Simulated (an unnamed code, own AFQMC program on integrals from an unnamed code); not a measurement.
# SbH3+ (doublet): AFQMC on the coupled-cluster ladder at distance Sb1–H4 = 2.309 Å, def2-SVP

How near does AFQMC come to the top of the ladder for SbH3+ (doublet)?

Program: unnamed code, Gaussian basis, and an in-house AFQMC program on its integrals; all values are calculated. Level of theory: def2-SVP, frozen cores. These are calculated values, not measurements.

The runs, in order: PBE (unrestricted); r2SCAN (unrestricted); PBE0 (unrestricted); B3LYP (unrestricted); wB97M-V (unrestricted); B2PLYP (unrestricted); CCSD(T) on UHF; CCSDT(Q) on UHF; Phaseless AFQMC, CISD trial on UHF; Free-projection AFQMC, first-order trial on UHF.

6 further runs of the same task are left out: 6 that didn't finish. Runs told in other sessions of the task aren't counted.

### Step 1. The system

The geometry derives from a PBE0/def2-TZVP stationary point (not a proven minimum). One bond is set to the value named and the two fragments are kept rigid. No spin-orbit coupling is included. Elements past krypton take def2 core potentials.

4 atoms, charge 1, spin multiplicity 2.

Atoms are counted from 1 here; the program's logs count them from 0.

Bond lengths: Sb1–H2 1.676 Å, Sb1–H3 1.676 Å. Angles: H2–Sb1–H3 110.3°.

Coordinates:

| atom | x (Å) | y (Å) | z (Å) |
| --- | --- | --- | --- |
| Sb1 | 0.00243 | 0.00419 | -0.01459 |
| H2 | 1.58967 | 0.01770 | 0.52482 |
| H3 | -0.80456 | 1.37432 | 0.51648 |
| H4 | -1.07840 | -1.89878 | 0.72158 |

### Step 2. PBE (unrestricted)

The input, in.yaml:

```yaml
crystal:
  periodic: [false, false, false]
  atoms:
    - {symbol: Sb, position_ang: [0.002428, 0.004195, -0.014593]}
    - {symbol: H, position_ang: [1.589675, 0.017698, 0.524825]}
    - {symbol: H, position_ang: [-0.804558, 1.374318, 0.516485]}
    - {symbol: H, position_ang: [-1.078403, -1.898785, 0.721581]}
basis:
  gaussian: {orbitals: def2-SVP}
total_charge: 1
magnetization: {spin_polarized: true, initial_magnetization: 1}
hamiltonian: {xc: {name: PBE}}
output: {orbitals: {seedname: orbitals}}
```

Command:

```bash
> dft run in.yaml --threads 1 --pin off --events-out ev --progress --plain --max-ram 1382MiB
```

The program printed:

```text
Functional definition: PBE
  name "PBE"
  cite "Perdew, Burke & Ernzerhof, Phys. Rev. Lett. 77, 3865 (1996) doi:10.1103/PhysRevLett.77.3865"
  parent pbe
  parameter kappa = 0.804
  parameter beta = 0.06672455060314922
  exchange = pbe_x(kappa = kappa, mu = beta*pi^2/3)
  correlation = pbe_c(beta = beta)
490 factors; their error is unknown
mean field evaluation 1: about -6573.8339 eV, gradient 9.4e0 eV
mean field evaluation 2: about -6572.0690 eV, gradient 1.5e1 eV
mean field evaluation 4: about -6574.7552 eV, gradient 9.7e-1 eV
mean field evaluation 8: about -6574.7568 eV, gradient 3.1e-2 eV
mean field -6574.75683344 eV, -241.6178570986 hartree, gradient 8.1e-5 eV, S^2 0.757272; 0 other end points of the search recorded, 0 dependent functions left out
reference -6574.75686178 eV, -241.6178581402 hartree; 13, 12 occupied and 28, 29 virtual orbitals, 490 factors
Total energy: -6574.75686178 eV, -241.6178581402 hartree
```

It took 0.45 s on 1 thread of Intel Xeon 6975P-C (Granite Rapids), shared host.

From the report: ⟨S²⟩ of the determinant 0.757 (pure doublet: 0.75).

### Step 3. r2SCAN (unrestricted)

in.yaml: that of step 2 with these lines changed.

```diff
@@ -11,3 +11,2 @@
 magnetization: {spin_polarized: true, initial_magnetization: 1}
-hamiltonian: {xc: {name: PBE}}
-output: {orbitals: {seedname: orbitals}}
+hamiltonian: {xc: {name: r2SCAN}}
```

The command is unchanged.

The program printed:

```text
Functional definition: r2SCAN
  name "r2SCAN"
  cite "Furness, Kaplan, Ning, Perdew & Sun, J. Phys. Chem. Lett. 11, 8208 (2020) doi:10.1021/acs.jpclett.0c02405"
  cite "Furness, Kaplan, Ning, Perdew & Sun, J. Phys. Chem. Lett. 11, 9248 (2020) doi:10.1021/acs.jpclett.0c03077"
  parent r2scan
  parameter k0 = 0.174
  parameter k1 = 0.065
  parameter a1 = 4.9479
  exchange = r2scan_x(k0 = k0, k1 = k1, a1 = a1)
  correlation = r2scan_c
490 factors; their error is unknown
mean field evaluation 1: about -6576.7399 eV, gradient 8.2e0 eV
mean field evaluation 2: about -6575.6935 eV, gradient 1.2e1 eV
mean field evaluation 4: about -6577.4539 eV, gradient 6.5e-1 eV
mean field evaluation 8: about -6577.4628 eV, gradient 9.9e-2 eV
mean field evaluation 16: about -6577.4569 eV, gradient 3.3e-4 eV
mean field -6577.45689756 eV, -241.7170826249 hartree, gradient 6.8e-5 eV, S^2 0.783161; 2 other end points of the search recorded, 0 dependent functions left out
reference -6577.45690740 eV, -241.7170829867 hartree; 13, 12 occupied and 28, 29 virtual orbitals, 490 factors
Total energy: -6577.45690740 eV, -241.7170829867 hartree
```

It took 1.3 s on 1 thread of Intel Xeon 6975P-C (Granite Rapids), shared host.

From the report: ⟨S²⟩ of the determinant 0.783 (pure doublet: 0.75).

### Step 4. PBE0 (unrestricted)

in.yaml: that of step 3 with these lines changed.

```diff
@@ -11,2 +11,3 @@
 magnetization: {spin_polarized: true, initial_magnetization: 1}
-hamiltonian: {xc: {name: r2SCAN}}
+hamiltonian: {xc: {name: PBE0}}
+output: {orbitals: {seedname: orbitals}}
```

The command is unchanged.

The program printed:

```text
Functional definition: PBE0
  name "PBE0"
  cite "Adamo & Barone, J. Chem. Phys. 110, 6158 (1999) doi:10.1063/1.478522"
  cite "Perdew, Burke & Ernzerhof, Phys. Rev. Lett. 77, 3865 (1996) doi:10.1103/PhysRevLett.77.3865"
  parent pbe
  parameter a = 0.25
  parameter kappa = 0.804
  parameter beta = 0.06672455060314922
  exchange = (1 - a)*pbe_x(kappa = kappa, mu = beta*pi^2/3) + a*exact_x
  correlation = pbe_c(beta = beta)
487 factors; integrals over basis functions are off by at most 6.2e-4 eV
mean field evaluation 1: about -6574.4691 eV, gradient 7.1e0 eV
mean field evaluation 2: about -6574.4071 eV, gradient 7.6e0 eV
mean field evaluation 4: about -6574.9910 eV, gradient 9.8e-1 eV
mean field evaluation 8: about -6575.0280 eV, gradient 1.6e-1 eV
mean field evaluation 16: about -6575.0309 eV, gradient 1.5e-3 eV
mean field -6575.03093695 eV, -241.6279302170 hartree, gradient 7.3e-5 eV, S^2 0.774823; 2 other end points of the search recorded, 0 dependent functions left out
reference -6575.03095826 eV, -241.6279310000 hartree; 13, 12 occupied and 28, 29 virtual orbitals, 487 factors
Total energy: -6575.03095826 eV, -241.6279310000 hartree
```

It took 0.93 s on 1 thread of Intel Xeon 6975P-C (Granite Rapids), shared host.

From the report: ⟨S²⟩ of the determinant 0.775 (pure doublet: 0.75).

### Step 5. B3LYP (unrestricted)

in.yaml: that of step 4 with these lines changed.

```diff
@@ -11,3 +11,2 @@
 magnetization: {spin_polarized: true, initial_magnetization: 1}
-hamiltonian: {xc: {name: PBE0}}
-output: {orbitals: {seedname: orbitals}}
+hamiltonian: {xc: {name: B3LYP}}
```

Launched as before.

The program printed:

```text
Functional definition: B3LYP
  name "B3LYP"
  cite "Stephens, Devlin, Chabalowski & Frisch, J. Phys. Chem. 98, 11623 (1994) doi:10.1021/j100096a001"
  cite "Becke, Phys. Rev. A 38, 3098 (1988) doi:10.1103/PhysRevA.38.3098"
  cite "Lee, Yang & Parr, Phys. Rev. B 37, 785 (1988) doi:10.1103/PhysRevB.37.785"
  cite "Vosko, Wilk & Nusair, Can. J. Phys. 58, 1200 (1980) doi:10.1139/p80-159"
  parameter a0 = 0.2
  parameter ax = 0.72
  parameter ac = 0.81
  exchange = (1 - a0 - ax)*slater_x + ax*b88_x + a0*exact_x
  correlation = (1 - ac)*vwn_rpa_c + ac*lyp_c
487 factors; integrals over basis functions are off by at most 6.2e-4 eV
mean field evaluation 1: about -6576.7184 eV, gradient 7.6e0 eV
mean field evaluation 2: about -6576.5304 eV, gradient 8.5e0 eV
mean field evaluation 4: about -6577.3204 eV, gradient 4.1e-1 eV
mean field evaluation 8: about -6577.3407 eV, gradient 1.1e-1 eV
mean field evaluation 16: about -6577.3420 eV, gradient 1.8e-4 eV
mean field -6577.34196712 eV, -241.7128590090 hartree, gradient 5.1e-5 eV, S^2 0.775340; 0 other end points of the search recorded, 0 dependent functions left out
reference -6577.34215712 eV, -241.7128659916 hartree; 13, 12 occupied and 28, 29 virtual orbitals, 487 factors
Total energy: -6577.34215712 eV, -241.7128659916 hartree
```

Wall time 0.78 s (1 thread of Intel Xeon 6975P-C (Granite Rapids), shared host).

From the report: ⟨S²⟩ of the determinant 0.775 (pure doublet: 0.75).

### Step 6. wB97M-V (unrestricted)

in.yaml: that of step 5 with these lines changed.

```diff
@@ -11,2 +11,3 @@
 magnetization: {spin_polarized: true, initial_magnetization: 1}
-hamiltonian: {xc: {name: B3LYP}}
+hamiltonian: {xc: {name: wB97M-V}}
+output: {orbitals: {seedname: orbitals}}
```

Same command.

The program printed:

```text
Functional definition: wB97M-V
  name "wB97M-V"
  cite "Mardirossian & Head-Gordon, J. Chem. Phys. 144, 214110 (2016) doi:10.1063/1.4952647"
  cite "Becke, J. Chem. Phys. 107, 8554 (1997) doi:10.1063/1.475007"
  cite "Vydrov & Van Voorhis, J. Chem. Phys. 133, 244103 (2010) doi:10.1063/1.3521275"
  # Of w^i u^j: cxij and so on, Table III.
  parameter omega = 0.3/bohr
  parameter cx = 0.15
  parameter cx01 = 1.007
  parameter cx10 = 0.259
  parameter css00 = 0.443
  parameter css04 = -1.437
  parameter css10 = -4.535
  parameter css20 = -3.390
  parameter css43 = 4.278
  parameter cos00 = 1.000
  parameter cos10 = 1.358
  parameter cos20 = 2.924
  parameter cos21 = -8.812
  parameter cos60 = -1.390
  parameter cos61 = 9.142
  parameter b = 6.0
  parameter c = 0.01
  gx(w, u) = 1 - cx + cx01*u + cx10*w
  gss(w, u) = css00 + css04*u^4 + css10*w + css20*w^2 + css43*w^4*u^3
  gos(w, u) = cos00 + cos10*w + (cos20 + cos21*u)*w^2 + (cos60 + cos61*u)*w^6
  exchange = spin_sum(e_x_unif_sr(omega)*gx(b97_w, b97_u_x)) + cx*exact_x_sr(omega) + exact_x_lr(omega)
  correlation = spin_sum(e_c_pw_mod_same_spin*gss(b97_w, b97_u_same))
      + integral(e_c_pw_mod_opposite_spin*gos(b97_w_opposite, b97_u_opposite)) + vv10(b, c)
487 factors; integrals over basis functions are off by at most 6.2e-4 eV
135 factors; integrals over basis functions are off by at most 1.1e-5 eV
mean field evaluation 1: about -6573.0943 eV, gradient 5.1e0 eV
mean field evaluation 2: about -6573.3438 eV, gradient 2.3e0 eV
mean field evaluation 4: about -6573.3842 eV, gradient 5.8e-1 eV
mean field evaluation 8: about -6573.4098 eV, gradient 1.3e-1 eV
mean field evaluation 16: about -6573.4129 eV, gradient 4.3e-3 eV
mean field evaluation 32: about -6573.4129 eV, gradient 4.3e-5 eV
mean field -6573.41289064 eV, -241.5684681118 hartree, gradient 4.3e-5 eV, S^2 0.782209; 2 other end points of the search recorded, 0 dependent functions left out
reference -6573.41292399 eV, -241.5684693374 hartree; 13, 12 occupied and 28, 29 virtual orbitals, 487 factors
Total energy: -6573.41292399 eV, -241.5684693374 hartree
```

It took 3.6 s on 1 thread of Intel Xeon 6975P-C (Granite Rapids), shared host.

From the report: ⟨S²⟩ of the determinant 0.782 (pure doublet: 0.75).

### Step 7. B2PLYP (unrestricted)

in.yaml: that of step 6 with these lines changed.

```diff
@@ -11,3 +11,3 @@
 magnetization: {spin_polarized: true, initial_magnetization: 1}
-hamiltonian: {xc: {name: wB97M-V}}
-output: {orbitals: {seedname: orbitals}}
+hamiltonian: {xc: {name: B2PLYP}}
+correlation: {electrons: outside_noble_gas}
```

The command is unchanged.

The program printed:

```text
Functional definition: B2PLYP
  name "B2PLYP"
  cite "Grimme, J. Chem. Phys. 124, 034108 (2006) doi:10.1063/1.2148954"
  cite "Becke, Phys. Rev. A 38, 3098 (1988) doi:10.1103/PhysRevA.38.3098"
  cite "Lee, Yang & Parr, Phys. Rev. B 37, 785 (1988) doi:10.1103/PhysRevB.37.785"
  parameter a = 0.53
  parameter c = 0.27
  exchange = (1 - a)*b88_x + a*exact_x
  correlation = (1 - c)*lyp_c + c*(mp2_os + mp2_ss)
487 factors; integrals over basis functions are off by at most 6.2e-4 eV
mean field evaluation 1: about -6565.7403 eV, gradient 5.5e0 eV
mean field evaluation 2: about -6565.7523 eV, gradient 5.5e0 eV
mean field evaluation 4: about -6566.1062 eV, gradient 7.2e-1 eV
mean field evaluation 8: about -6566.1447 eV, gradient 2.4e-1 eV
mean field evaluation 16: about -6566.1535 eV, gradient 2.9e-3 eV
mean field -6566.15347347 eV, -241.3016894512 hartree, gradient 5.4e-6 eV, S^2 0.836548; 0 other end points of the search recorded, 0 dependent functions left out
9 core orbitals not correlated: weight in the atoms' cores, before any rotation towards them, 0.999 or more for the frozen orbitals, at most 0.001 for the correlated occupied ones
reference -6566.15359509 eV, -241.3016939207 hartree; 4, 3 occupied and 28, 29 virtual orbitals, 487 factors
second order -3.00219655 eV of doubles, -0.00000000 eV of singles
Total energy: -6566.96418816 eV, -241.3314826665 hartree
```

Run time: 0.93 s. Hardware: 1 thread of Intel Xeon 6975P-C (Granite Rapids), shared host.

From the report: ⟨S²⟩ of the determinant 0.837 (pure doublet: 0.75).

(Continued in part 2 of 2.)
